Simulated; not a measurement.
**CS (SMILES [C-]#[S+]), step by step**

Wanted: the energy (singlet CS, CAM-B3LYP-D3(BJ)/def2-SV(P)), then a single-point energy (triplet S, UCAM-B3LYP-D3(BJ)/def2-SV(P)), then a single-point energy (triplet S, UCAM-B3LYP-D3(BJ)/def2-SV(P)), then a single-point energy (triplet C, UCAM-B3LYP-D3(BJ)/def2-SV(P)), then the energy (triplet C, UCAM-B3LYP-D3(BJ)/def2-SV(P)) of CS and its partners. 

Program for the calculation: unnamed code.

4 further runs of the same task are left out: 4 for a known fault of the program.

**Experimental background.**

From NIST-JANAF tables, for the gas at 298.15 K: atomisation enthalpy 713.53 kJ/mol.

How close the calculation comes is told below.

### Step 1. The molecule

CS has 2 atoms, charge 0, and is taken as a singlet. As SMILES, `[C-]#[S+]`. Geometry: the measured bond length.

Bond lengths: C1–S2 1.535 Å.

### Step 2. The energy at CAM-B3LYP-D3(BJ)/def2-SV(P) (run 1)

File run.yaml:

```yaml
crystal:
  periodic: [false, false, false]
  atoms:
    - {symbol: C, position_ang: [0.000000, 0.000000, 0.000000]}
    - {symbol: S, position_ang: [0.000000, 0.000000, 1.534941]}
basis:
  gaussian:
    orbitals: def2-SV_P_.json
hamiltonian:
  xc: {name: CAM-B3LYP}
  dispersion: d3bj
```

The basis set def2-SV(P) is read from a file made from the Basis Set Exchange's data (not shown).

Run with:

```console
$ dft run run.yaml --threads 1 --pin off --max-ram 2610MiB --events-out events.jsonl --progress --plain --runs-dir runs
```

Standard output:

```text
Warning: RAYON_NUM_THREADS=1 ignored (pool sized by the plan → 1); use --threads N
Functional definition: CAM-B3LYP
  name "CAM-B3LYP"
  parameter alpha = 0.19
  parameter beta = 0.46
  parameter omega = 0.33/bohr
  parameter ac = 0.81
  exchange = (1 - alpha - beta)*b88_x + beta*b88_x_sr(omega) + alpha*exact_x + beta*exact_x_lr(omega)
  correlation = (1 - ac)*vwn5_c + ac*lyp_c
306 factors; integrals over basis functions are off by at most 9.2e-4 eV
81 factors; integrals over basis functions are off by at most 4.6e-5 eV
mean field evaluation 1: about -11864.2321 eV, gradient 1.9e1 eV
mean field evaluation 2: about -11862.7026 eV, gradient 3.0e1 eV
mean field evaluation 4: about -11865.2640 eV, gradient 2.9e-1 eV
mean field evaluation 8: about -11865.2655 eV, gradient 2.2e-3 eV
mean field -11865.26546686 eV, -436.0404633412 hartree, gradient 2.3e-5 eV, S^2 0.000000; 0 other end points of the search recorded, 0 dependent functions left out
reference -11865.26552265 eV, -436.0404653917 hartree; 11, 11 occupied and 21, 21 virtual orbitals, 306 factors
Total energy: -11865.28714108 eV, -436.0412598541 hartree
```

Run time: 0.4 s. Hardware: 1 thread of Arm Neoverse V1, shared host.

### Step 3. The S atom: the energy at UCAM-B3LYP-D3(BJ)/def2-SV(P) (run 2)

File input.yaml:

```yaml
basis:
  gaussian:
    orbitals: def2-SV_P_.json
crystal:
  periodic: [false, false, false]
  atoms:
    - symbol: S
      position_ang: [0.000000, 0.000000, 1.534941]
magnetization:
  spin_polarized: true
  initial_magnetization: 2
hamiltonian:
  xc: {name: CAM-B3LYP}
  dispersion: d3bj
```

The basis set def2-SV(P) is read from a file made from the Basis Set Exchange's data (not shown).

Run the same way, it converges to -397.98919 Eh (log not shown).

### Step 4. S among ghost functions: a single-point energy at UCAM-B3LYP-D3(BJ)/def2-SV(P) (with ghost functions) (run 3)

File run.yaml:

```yaml
crystal:
  periodic: [false, false, false]
  atoms:
    - {symbol: S, position_ang: [0.000000, 0.000000, 1.534941]}
basis:
  gaussian:
    orbitals: def2-SV_P_.json
    ghost_atoms: [{symbol: C, position_ang: [0.000000, 0.000000, 0.000000]}]
magnetization: {spin_polarized: true, initial_magnetization: 2}
hamiltonian: {xc: {name: CAM-B3LYP}, dispersion: d3bj}
```

The basis set def2-SV(P) is read from a file made from the Basis Set Exchange's data (not shown).

Run the same way, it converges to -397.99154 Eh (log not shown).

### Step 5. The C atom: a single-point energy at UCAM-B3LYP-D3(BJ)/def2-SV(P) (run 4)

File job.yaml:

```yaml
basis:
  gaussian:
    orbitals: def2-SV_P_.json
crystal:
  periodic: [false, false, false]
  atoms:
    - {symbol: C, position_ang: [0.000000, 0.000000, 0.000000]}
magnetization:
  spin_polarized: true
  initial_magnetization: 2
hamiltonian:
  xc: {name: CAM-B3LYP}
  dispersion: d3bj
```

The basis set def2-SV(P) is read from a file made from the Basis Set Exchange's data (not shown).

Run the same way, it converges to -37.79154 Eh (log not shown).

### Step 6. C among ghost functions: the energy at UCAM-B3LYP-D3(BJ)/def2-SV(P) (with ghost functions) (run 5)

File in.yaml:

```yaml
crystal:
  periodic: [false, false, false]
  atoms:
    - {symbol: C, position_ang: [0.000000, 0.000000, 0.000000]}
basis:
  gaussian:
    orbitals: def2-SV_P_.json
    ghost_atoms: [{symbol: S, position_ang: [0.000000, 0.000000, 1.534941]}]
magnetization: {spin_polarized: true, initial_magnetization: 2}
hamiltonian: {xc: {name: CAM-B3LYP}, dispersion: d3bj}
```

The basis set def2-SV(P) is read from a file made from the Basis Set Exchange's data (not shown).

Run the same way, it converges to -37.79223 Eh (log not shown).

### Step 7. Results

| quantity | value |
| --- | --- |
| run 1, CAM-B3LYP-D3(BJ)/def2-SV(P): total energy | -436.04126 Eh |
| run 1, CAM-B3LYP-D3(BJ)/def2-SV(P): dispersion energy | -2.09 kJ/mol |
| S atom: total energy | -397.98919 Eh |
| S atom: ⟨S²⟩ | 2.002 |
| S among ghost functions: total energy | -397.99154 Eh |
| S among ghost functions: ⟨S²⟩ | 2.003 |
| C atom: total energy | -37.79154 Eh |
| C atom: ⟨S²⟩ | 2.002 |
| C among ghost functions: total energy | -37.79223 Eh |
| C among ghost functions: ⟨S²⟩ | 2.003 |
| electronic atomisation energy | 7.089 eV |
| interaction energy of the rigid parts S and C (parts in their own basis; closest atoms 1.53 Å apart) | -7.089 eV |
| interaction energy of the rigid parts S and C (parts in the whole basis, counterpoise; closest atoms 1.53 Å apart) | -7.007 eV |

**Reading.** Taking the molecule apart into free atoms costs 7.09 eV (684 kJ/mol), before zero-point energy and without spin-orbit coupling. With the thermal term of r2SCAN0/STO-3G and the atoms' spin-orbit lowering this is an atomisation enthalpy of 677 kJ/mol at 298 K; the measured one is 714 kJ/mol (NIST-JANAF tables), an error of -36 kJ/mol. The interaction energy of the rigid parts S and C (parts in their own basis; closest atoms 1.53 Å apart) is −7.09 eV (−684 kJ/mol): the parts attract. Without counterpoise this holds the superposition error of the basis. The interaction energy of the rigid parts S and C (parts in the whole basis, counterpoise; closest atoms 1.53 Å apart) is −7.01 eV (−162 kcal/mol): the parts attract. The basis-set superposition error is 8.0 kJ/mol.
